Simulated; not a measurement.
**As: a listed cell, distorted in several ways**

A set of self-consistent runs on As under moves of single atoms, random distortions, further strains and shifts, distortions that keep the symmetry, to map its energy surface near the listed cell.

Method: DFT PBE, scalar-relativistic, plane waves, PAW.

1 further run of the same task is left out (set aside as unsound or not needed).

### 1 Starting point

The structure is trigonal, space group R-3m (No. 166). Conventional cell: a = 3.759 Å, b = 3.759 Å, c = 10.457 Å, α = 90.00°, β = 90.00°, γ = 120.00°. As (site symmetry 3m) has 3 As at 2.52 Å as nearest neighbours.

Structure file:

```xyz
2
Lattice="1.8797 1.0853 3.4858 -1.8797 1.0853 3.4858 0.0000 -2.1705 3.4858" Properties=species:S:1:pos:R:3 pbc="T T T"
As    0.0000    0.0000    2.3795
As    0.0000    0.0000    8.0779
```

The structure comes from the Crystallography Open Database.

### 2 A single atom displaced

Against the listed cell: atom 2 (As) moved by 0.23 Å.

input.yaml

```yaml
crystal:
  lattice:
    - [1.8797494575, 1.0852738553, 3.48577]
    - [-1.8797494575, 1.0852738553, 3.48577]
    - [0.0, -2.1705477106, 3.48577]
  atoms:
    - { symbol: As, position: [0.22754, 0.22754, 0.22754] }
    - { symbol: As, position: [0.7832345064, 0.7547945461, 0.7234407756] }
basis:
  ecutwfc: 420
kpoints:
  mp_grid: { grid: [12, 12, 12] }
hamiltonian:
  xc: pbe
scf:
  occupations: { method: gaussian, width: 0.1 }
output:
  forces: true
  stress: true
  eigenvalues: true
```

Run with:

```
$ dft run input.yaml --threads 1 --pin off --max-ram 1331MiB --backend cpu --events-out ev --progress --plain --runs-dir out
```

Log (excerpt; [...] marks lines left out):

```text
Warning: RAYON_NUM_THREADS=1 ignored (pool sized by the plan → 1); use --threads N
[...]
Pseudopotentials: kind: paw
Pseudopotential: As, paw, valence charge 15, recommended cutoff 420 eV (normal), As.paw
Functional definition: PBE
[...]
Crystal: 2 atoms, lattice volume = 42.667 Å³
Basis set: ecut = 420 eV, 845 PW (Γ), exchange–correlation on 60×60×60 points (8 copies of the dense FFT grid, shifted against one another)
Bands: 19, of which v1, the nominal top of the filled ones, is band 15 counted from 1 (14 counted from 0)
Symmetry: 2 space group operations
Space group: P-1 (ITA 2), of the structure as read, at distance tolerance 3.5e-5 Å
k-points: 868 of 1728
[...]
SCF iter   1: F=—  HF=-9712.150563 eV  |F-HF|=—  |Δ(HF+E_count)|=         —  Δρ=1.77e-3  dr2=1.18e-3  ethr=1.77e-3  ⟨swp⟩=5.3  Hψ=75498  notcnv=0
[...]
SCF iter   7: F=-9712.150299 eV  HF=-9712.150299 eV  |F-HF|=2.74e-9  |Δ(HF+E_count)|=   5.29e-8  Δρ=3.63e-6  dr2=6.29e-9  ethr=3.33e-10  ⟨swp⟩=4.7  Hψ=65872  notcnv=0
[...]
SCF converged after 7 iterations
Free energy (F): -9712.150299 eV
[...]
E sigma→0 (E₀):  -9712.148933 eV
Entropy (-TS):   -0.002732 eV (-1.366 meV/atom)
Fermi energy:    10.697219 eV
[...]
--- Forces (eV/Å), atoms counted from 1 ---
  atom   1  As     0.03894428     0.16892279    -0.84175354
  atom   2  As    -0.03894428    -0.16892279     0.84175354
[...]
--- Stress (GPa, compression-positive) ---
        0.817171       0.225310       0.673784
        0.225310       1.405581       1.369878
        0.673784       1.369878      -3.594692
  P = ⅓ Tr σ = -0.4573 GPa (-4.573 kbar)
--- Band table (eV; the first three rows and the last of 868) ---
  k-point 0: bands = ["-25.4554", "-25.4446", "-25.4113", "-25.4085", "-25.4033", "-25.3641", "-25.3590", "-25.3547", "-25.3292", "-25.3159", "-3.9753", "4.9037", "7.8720", "9.0729", "9.4131", "13.5758", "13.7983", "14.3455", "16.9321"]
[...]
```

It took 68 s on 1 thread of an x86-64 CPU, shared host; peak memory 0.8 GiB.

Sizes of the forces (eV/Å): As1 0.86, As2 0.86.

### 3 A distortion that keeps the symmetry

The change: strain xx, yy, zz, yz, xz, xy = +5.9, +5.9, -3.1, +0.0, +0.0, +0.0 %; atoms moved by 0.06 Å root mean square, at most 0.06 Å.

input.yaml

```yaml
crystal:
  lattice:
    - [1.9909554354, 1.1494786566, 3.3782688532]
    - [-1.9909554354, 1.1494786566, 3.3782688532]
    - [0.0, -2.2989573132, 3.3782688532]
  atoms:
    - { symbol: As, position: [0.2332776132, 0.2332776132, 0.2332776132] }
    - { symbol: As, position: [0.7667223868, 0.7667223868, 0.7667223868] }
basis:
  ecutwfc: 420
kpoints:
  mp_grid: { grid: [15, 15, 15] }
hamiltonian:
  xc: pbe
scf:
  occupations: { method: gaussian, width: 0.1 }
output:
  forces: true
  stress: true
  eigenvalues: true
  populations: true
```

Run with:

```
$ dft run input.yaml --threads 1 --pin off --max-ram 1331MiB --backend cpu --events-out ev --progress --plain --runs-dir out
```

Log (excerpt; [...] marks lines left out):

```text
Warning: RAYON_NUM_THREADS=1 ignored (pool sized by the plan → 1); use --threads N
[...]
[... 3 set-up lines as earlier in the session ...]
[...]
Crystal: 2 atoms, lattice volume = 46.388 Å³
Basis set: ecut = 420 eV, 917 PW (Γ), exchange–correlation on 60×60×60 points (8 copies of the dense FFT grid, shifted against one another)
Bands: 19, of which v1, the nominal top of the filled ones, is band 15 counted from 1 (14 counted from 0)
Symmetry: 12 space group operations
Space group: R-3m (ITA 166), of the structure as read, at distance tolerance 3.6e-5 Å
k-points: 344 of 3375
[...]
SCF iter   1: F=—  HF=-9712.159102 eV  |F-HF|=—  |Δ(HF+E_count)|=         —  Δρ=1.91e-3  dr2=1.87e-3  ethr=1.77e-3  ⟨swp⟩=5.3  Hψ=29616  notcnv=0
[...]
SCF iter   7: F=-9712.158740 eV  HF=-9712.158740 eV  |F-HF|=2.16e-10  |Δ(HF+E_count)|=   2.16e-8  Δρ=3.59e-6  dr2=7.74e-9  ethr=3.33e-10  ⟨swp⟩=4.1  Hψ=23412  notcnv=0
[...]
SCF converged after 7 iterations
Free energy (F): -9712.158740 eV
[...]
E sigma→0 (E₀):  -9712.158457 eV
Entropy (-TS):   -0.000565 eV (-0.283 meV/atom)
Fermi energy:    9.332823 eV
[...]
--- Forces (eV/Å), atoms counted from 1 ---
  atom   1  As     0.00000000    -0.00000000    -0.67415577
  atom   2  As    -0.00000000     0.00000000     0.67415577
[...]
--- Stress (GPa, compression-positive) ---
       -6.453421       0.000000      -0.000000
        0.000000      -6.453421      -0.000000
       -0.000000      -0.000000      -2.693390
  P = ⅓ Tr σ = -5.2001 GPa (-52.001 kbar)
--- Band table (eV; the first three rows and the last of 344) ---
  k-point 0: bands = ["-26.6660", "-26.6660", "-26.6384", "-26.6384", "-26.6171", "-26.5968", "-26.5968", "-26.5855", "-26.5638", "-26.5638", "-4.6187", "3.3373", "7.5732", "7.5732", "7.6589", "11.8744", "12.5279", "12.5279", "15.8117"]
[...]
--- Löwdin populations: 2 sites ---
  site symbol       q [e]
     0     As     14.9687
     1     As     14.9687
  spilling = 0.002086 (of n_electrons = 30.000000)
```

It took 37 s on 1 thread of an x86-64 CPU, shared host; peak memory 0.51 GiB.

Per atom:

| atom | Löwdin electrons |
| --- | --- |
| As1 | 14.97 |
| As2 | 14.97 |

### 4 A change within the space group

What differs from the listed cell: strain xx, yy, zz, yz, xz, xy = +4.7, +4.7, +3.2, +0.0, +0.0, +0.0 %; atoms moved by 0.10 Å root mean square, at most 0.10 Å.

input.yaml

```yaml
crystal:
  lattice:
    - [1.9675149597, 1.1359452916, 3.5962340513]
    - [-1.9675149597, 1.1359452916, 3.5962340513]
    - [0.0, -2.2718905832, 3.5962340513]
  atoms:
    - { symbol: As, position: [0.2371026887, 0.2371026887, 0.2371026887] }
    - { symbol: As, position: [0.7628973113, 0.7628973113, 0.7628973113] }
basis:
  ecutwfc: 420
kpoints:
  mp_grid: { grid: [15, 15, 15] }
hamiltonian:
  xc: pbe
scf:
  occupations: { method: gaussian, width: 0.1 }
output:
  forces: true
  stress: true
  eigenvalues: true
```

Run with:

```
$ dft run input.yaml --threads 1 --pin off --max-ram 1331MiB --backend cpu --events-out ev --progress --plain --runs-dir out
```

Log (excerpt; [...] marks lines left out):

```text
Warning: RAYON_NUM_THREADS=1 ignored (pool sized by the plan → 1); use --threads N
[...]
[... 3 set-up lines as earlier in the session ...]
[...]
Crystal: 2 atoms, lattice volume = 48.225 Å³
Basis set: ecut = 420 eV, 931 PW (Γ), exchange–correlation on 60×60×60 points (8 copies of the dense FFT grid, shifted against one another)
Bands: 19, of which v1, the nominal top of the filled ones, is band 15 counted from 1 (14 counted from 0)
[... 2 set-up lines as earlier in the session ...]
k-points: 344 of 3375
[...]
SCF iter   1: F=—  HF=-9712.007041 eV  |F-HF|=—  |Δ(HF+E_count)|=         —  Δρ=2.22e-3  dr2=2.07e-3  ethr=1.77e-3  ⟨swp⟩=5.3  Hψ=29165  notcnv=0
[...]
SCF iter   7: F=-9712.006753 eV  HF=-9712.006753 eV  |F-HF|=2.57e-9  |Δ(HF+E_count)|=   1.63e-7  Δρ=3.83e-6  dr2=9.36e-9  ethr=3.33e-10  ⟨swp⟩=5.0  Hψ=28796  notcnv=0
[...]
SCF converged after 7 iterations
Free energy (F): -9712.006753 eV
[...]
E sigma→0 (E₀):  -9712.006101 eV
Entropy (-TS):   -0.001305 eV (-0.652 meV/atom)
Fermi energy:    8.800325 eV
[...]
--- Forces (eV/Å), atoms counted from 1 ---
  atom   1  As     0.00000000    -0.00000000    -1.39105020
  atom   2  As    -0.00000000     0.00000000     1.39105020
[...]
--- Stress (GPa, compression-positive) ---
       -6.519863      -0.000000       0.000000
       -0.000000      -6.519863      -0.000000
        0.000000      -0.000000      -9.351796
  P = ⅓ Tr σ = -7.4638 GPa (-74.638 kbar)
--- Band table (eV; the first three rows and the last of 344) ---
  k-point 0: bands = ["-27.2023", "-27.2023", "-27.1768", "-27.1768", "-27.1723", "-27.1460", "-27.1460", "-27.1427", "-27.1192", "-27.1192", "-4.8394", "2.4065", "6.4987", "7.4750", "7.4750", "11.6732", "11.8377", "11.8377", "14.9897"]
[...]
```

Run time: 30 s. Hardware: 1 thread of an x86-64 CPU, shared host; peak memory 0.53 GiB.

### 5 Random moves and strain, cell strained

What differs from the listed cell: strain xx, yy, zz, yz, xz, xy = -0.9, -0.5, -2.1, -2.0, -0.8, -0.5 %; atoms moved by 0.15 Å root mean square, at most 0.15 Å.

input.yaml

```yaml
crystal:
  lattice:
    - [1.8291089038, 1.000900749, 3.3763898382]
    - [-1.8982462955, 1.0184952039, 3.408195199]
    - [-0.0193314509, -2.228542153, 3.4574089499]
  atoms:
    - { symbol: As, position: [0.2596407429, 0.2479104562, 0.1894185715] }
    - { symbol: As, position: [0.7403592571, 0.7520895438, 0.8105814285] }
basis:
  ecutwfc: 420
kpoints:
  mp_grid: { grid: [12, 12, 12] }
hamiltonian:
  xc: pbe
scf:
  occupations: { method: gaussian, width: 0.1 }
output:
  forces: true
  stress: true
  eigenvalues: true
  populations: true
```

Run with:

```
$ dft run input.yaml --threads 1 --pin off --max-ram 1331MiB --backend cpu --events-out ev --progress --plain --runs-dir out
```

Log (excerpt; [...] marks lines left out):

```text
Warning: RAYON_NUM_THREADS=1 ignored (pool sized by the plan → 1); use --threads N
[...]
[... 3 set-up lines as earlier in the session ...]
[...]
Crystal: 2 atoms, lattice volume = 41.186 Å³
Basis set: ecut = 420 eV, 801 PW (Γ), exchange–correlation on 54×54×60 points (8 copies of the dense FFT grid, shifted against one another)
Bands: 19, of which v1, the nominal top of the filled ones, is band 15 counted from 1 (14 counted from 0)
[... 2 set-up lines as earlier in the session ...]
k-points: 868 of 1728
[...]
SCF iter   1: F=—  HF=-9712.132491 eV  |F-HF|=—  |Δ(HF+E_count)|=         —  Δρ=1.95e-3  dr2=1.32e-3  ethr=1.77e-3  ⟨swp⟩=5.3  Hψ=77840  notcnv=0
[...]
SCF iter   7: F=-9712.132210 eV  HF=-9712.132210 eV  |F-HF|=1.81e-8  |Δ(HF+E_count)|=   1.23e-8  Δρ=5.56e-6  dr2=1.14e-8  ethr=3.33e-10  ⟨swp⟩=4.4  Hψ=63021  notcnv=0
[...]
SCF converged after 7 iterations
Free energy (F): -9712.132210 eV
[...]
E sigma→0 (E₀):  -9712.131440 eV
Entropy (-TS):   -0.001540 eV (-0.770 meV/atom)
Fermi energy:    11.422699 eV
[...]
--- Forces (eV/Å), atoms counted from 1 ---
  atom   1  As    -0.19092056    -0.67628330     0.22306869
  atom   2  As     0.19092056     0.67628330    -0.22306869
[...]
--- Stress (GPa, compression-positive) ---
        5.772744       0.640639      -0.349239
        0.640639       8.746603      -1.341855
       -0.349238      -1.341853       3.416411
  P = ⅓ Tr σ = 5.9786 GPa (59.786 kbar)
--- Band table (eV; the first three rows and the last of 868) ---
  k-point 0: bands = ["-24.9146", "-24.8874", "-24.8534", "-24.8510", "-24.8218", "-24.7842", "-24.7773", "-24.7693", "-24.7408", "-24.7251", "-3.8744", "5.9066", "8.5148", "9.2242", "9.9616", "13.5320", "13.8549", "14.9818", "17.6767"]
[...]
--- Löwdin populations: 2 sites ---
  site symbol       q [e]
     0     As     14.9599
     1     As     14.9599
  spilling = 0.002676 (of n_electrons = 30.000000)
```

Run time: 82 s. Hardware: 1 thread of an x86-64 CPU, shared host; peak memory 0.75 GiB.

Per atom:

| atom | Löwdin electrons |
| --- | --- |
| As1 | 14.96 |
| As2 | 14.96 |

Sizes of the forces (eV/Å): As1 0.74, As2 0.74.

### 6 A change within the space group

The change: strain xx, yy, zz, yz, xz, xy = +0.1, +0.1, -8.9, +0.0, +0.0, +0.0 %; atoms moved by 0.10 Å root mean square, at most 0.10 Å.

input.yaml

```yaml
crystal:
  lattice:
    - [1.881366042, 1.0862071908, 3.1750484622]
    - [-1.881366042, 1.0862071908, 3.1750484622]
    - [0.0, -2.1724143816, 3.1750484622]
  atoms:
    - { symbol: As, position: [0.2179773113, 0.2179773113, 0.2179773113] }
    - { symbol: As, position: [0.7820226887, 0.7820226887, 0.7820226887] }
basis:
  ecutwfc: 420
kpoints:
  mp_grid: { grid: [15, 15, 15] }
hamiltonian:
  xc: pbe
scf:
  occupations: { method: gaussian, width: 0.1 }
output:
  forces: true
  stress: true
  eigenvalues: true
```

Run with:

```
$ dft run input.yaml --threads 1 --pin off --max-ram 1331MiB --backend cpu --events-out ev --progress --plain --runs-dir out
```

Log (excerpt; [...] marks lines left out):

```text
Warning: RAYON_NUM_THREADS=1 ignored (pool sized by the plan → 1); use --threads N
[...]
[... 3 set-up lines as earlier in the session ...]
[...]
Crystal: 2 atoms, lattice volume = 38.930 Å³
Basis set: ecut = 420 eV, 749 PW (Γ), exchange–correlation on 54×54×54 points (8 copies of the dense FFT grid, shifted against one another)
Bands: 19, of which v1, the nominal top of the filled ones, is band 15 counted from 1 (14 counted from 0)
[... 1 set-up line as earlier in the session ...]
Space group: R-3m (ITA 166), of the structure as read, at distance tolerance 3.4e-5 Å
k-points: 344 of 3375
[...]
SCF iter   1: F=—  HF=-9711.758027 eV  |F-HF|=—  |Δ(HF+E_count)|=         —  Δρ=1.73e-3  dr2=7.70e-4  ethr=1.77e-3  ⟨swp⟩=5.3  Hψ=31130  notcnv=0
[...]
SCF iter   7: F=-9711.757902 eV  HF=-9711.757902 eV  |F-HF|=2.81e-8  |Δ(HF+E_count)|=   3.72e-8  Δρ=6.32e-6  dr2=1.51e-8  ethr=3.33e-10  ⟨swp⟩=4.4  Hψ=25070  notcnv=0
[...]
SCF converged after 7 iterations
Free energy (F): -9711.757902 eV
[...]
E sigma→0 (E₀):  -9711.757247 eV
Entropy (-TS):   -0.001309 eV (-0.654 meV/atom)
Fermi energy:    12.364993 eV
[...]
--- Forces (eV/Å), atoms counted from 1 ---
  atom   1  As     0.00000000    -0.00000000     2.51100420
  atom   2  As    -0.00000000     0.00000000    -2.51100420
[...]
--- Stress (GPa, compression-positive) ---
       16.930878       0.000000      -0.000000
        0.000000      16.930878      -0.000000
       -0.000000      -0.000000      15.065542
  P = ⅓ Tr σ = 16.3091 GPa (163.091 kbar)
--- Band table (eV; the first three rows and the last of 344) ---
  k-point 0: bands = ["-24.1102", "-24.1102", "-24.0460", "-24.0460", "-23.9623", "-23.9284", "-23.9274", "-23.9274", "-23.8782", "-23.8782", "-3.6723", "7.6019", "9.4392", "9.4392", "11.0396", "13.3794", "15.2399", "15.2399", "19.2199"]
[...]
```

Run time: 25 s. Hardware: 1 thread of an x86-64 CPU, shared host; peak memory 0.49 GiB.

### 7 A change within the space group

Against the listed cell: strain xx, yy, zz, yz, xz, xy = +1.8, +1.8, -4.2, +0.0, +0.0, +0.0 %; atoms moved by 0.10 Å root mean square, at most 0.10 Å.

input.yaml

```yaml
crystal:
  lattice:
    - [1.914430835, 1.1052971579, 3.3409362565]
    - [-1.914430835, 1.1052971579, 3.3409362565]
    - [0.0, -2.2105943159, 3.3409362565]
  atoms:
    - { symbol: As, position: [0.2371026887, 0.2371026887, 0.2371026887] }
    - { symbol: As, position: [0.7628973113, 0.7628973113, 0.7628973113] }
basis:
  ecutwfc: 420
kpoints:
  mp_grid: { grid: [15, 15, 15] }
hamiltonian:
  xc: pbe
scf:
  occupations: { method: gaussian, width: 0.1 }
output:
  forces: true
  stress: true
  eigenvalues: true
  populations: true
```

Run with:

```
$ dft run input.yaml --threads 1 --pin off --max-ram 1331MiB --backend cpu --events-out ev --progress --plain --runs-dir out
```

Log (excerpt; [...] marks lines left out):

```text
Warning: RAYON_NUM_THREADS=1 ignored (pool sized by the plan → 1); use --threads N
[...]
[... 3 set-up lines as earlier in the session ...]
[...]
Crystal: 2 atoms, lattice volume = 42.417 Å³
Basis set: ecut = 420 eV, 827 PW (Γ), exchange–correlation on 54×54×54 points (8 copies of the dense FFT grid, shifted against one another)
Bands: 19, of which v1, the nominal top of the filled ones, is band 15 counted from 1 (14 counted from 0)
[... 1 set-up line as earlier in the session ...]
Space group: R-3m (ITA 166), of the structure as read, at distance tolerance 3.5e-5 Å
k-points: 344 of 3375
[...]
SCF iter   1: F=—  HF=-9712.184977 eV  |F-HF|=—  |Δ(HF+E_count)|=         —  Δρ=2.22e-3  dr2=1.84e-3  ethr=1.77e-3  ⟨swp⟩=5.3  Hψ=29309  notcnv=0
[...]
SCF iter   7: F=-9712.184603 eV  HF=-9712.184603 eV  |F-HF|=3.44e-9  |Δ(HF+E_count)|=   1.07e-7  Δρ=3.84e-6  dr2=8.49e-9  ethr=3.33e-10  ⟨swp⟩=4.9  Hψ=24491  notcnv=0
[...]
SCF converged after 7 iterations
Free energy (F): -9712.184603 eV
[...]
E sigma→0 (E₀):  -9712.184048 eV
Entropy (-TS):   -0.001110 eV (-0.555 meV/atom)
Fermi energy:    10.851380 eV
[...]
--- Forces (eV/Å), atoms counted from 1 ---
  atom   1  As    -0.00000000     0.00000000    -0.79896069
  atom   2  As     0.00000000    -0.00000000     0.79896069
[...]
--- Stress (GPa, compression-positive) ---
       -0.269725       0.000000      -0.000000
        0.000000      -0.269725       0.000000
       -0.000000       0.000000      -1.212140
  P = ⅓ Tr σ = -0.5839 GPa (-5.839 kbar)
--- Band table (eV; the first three rows and the last of 344) ---
  k-point 0: bands = ["-25.3677", "-25.3677", "-25.3291", "-25.3291", "-25.3178", "-25.2791", "-25.2791", "-25.2720", "-25.2397", "-25.2397", "-3.9080", "5.1656", "8.4841", "9.0159", "9.0159", "13.7815", "14.2065", "14.2065", "17.0706"]
[...]
--- Löwdin populations: 2 sites ---
  site symbol       q [e]
     0     As     14.9647
     1     As     14.9647
  spilling = 0.002353 (of n_electrons = 30.000000)
```

Wall time 34 s (1 thread of an x86-64 CPU, shared host); peak memory 0.49 GiB.

Site by site:

| atom | Löwdin electrons |
| --- | --- |
| As1 | 14.96 |
| As2 | 14.96 |

### 8 Summary of results

```
step                                    case  energy (meV/atom)  pressure (GPa)  largest force (eV/Å)  gap on the mesh (eV)
   2                 a single atom displaced               +0.0            -0.5                  0.86                  0.00
   3    a distortion that keeps the symmetry              -4.8*            -5.2                  0.67                  0.03
   4         a change within the space group             +71.4*            -7.5                  1.39                  0.00
   5  random moves and strain, cell strained               +8.7             6.0                  0.74                  0.00
   6         a change within the space group            +195.8*            16.3                  2.51                  0.00
   7         a change within the space group             -17.6*            -0.6                  0.80                  0.00
```

Energies are counted from step 2, with the smearing taken to zero; a star marks another k mesh, which can shift energies by itself, so starred rows don't rank against the others. A gap of 0.00 means none on the mesh at this level.

Among the distorted cells of the listed formula and level the largest force, 2.51 eV/Å, comes in step 6, shared by 2 atoms. Among the distorted cells of the listed formula and level the gap runs from none (metal) to 0.03 eV.
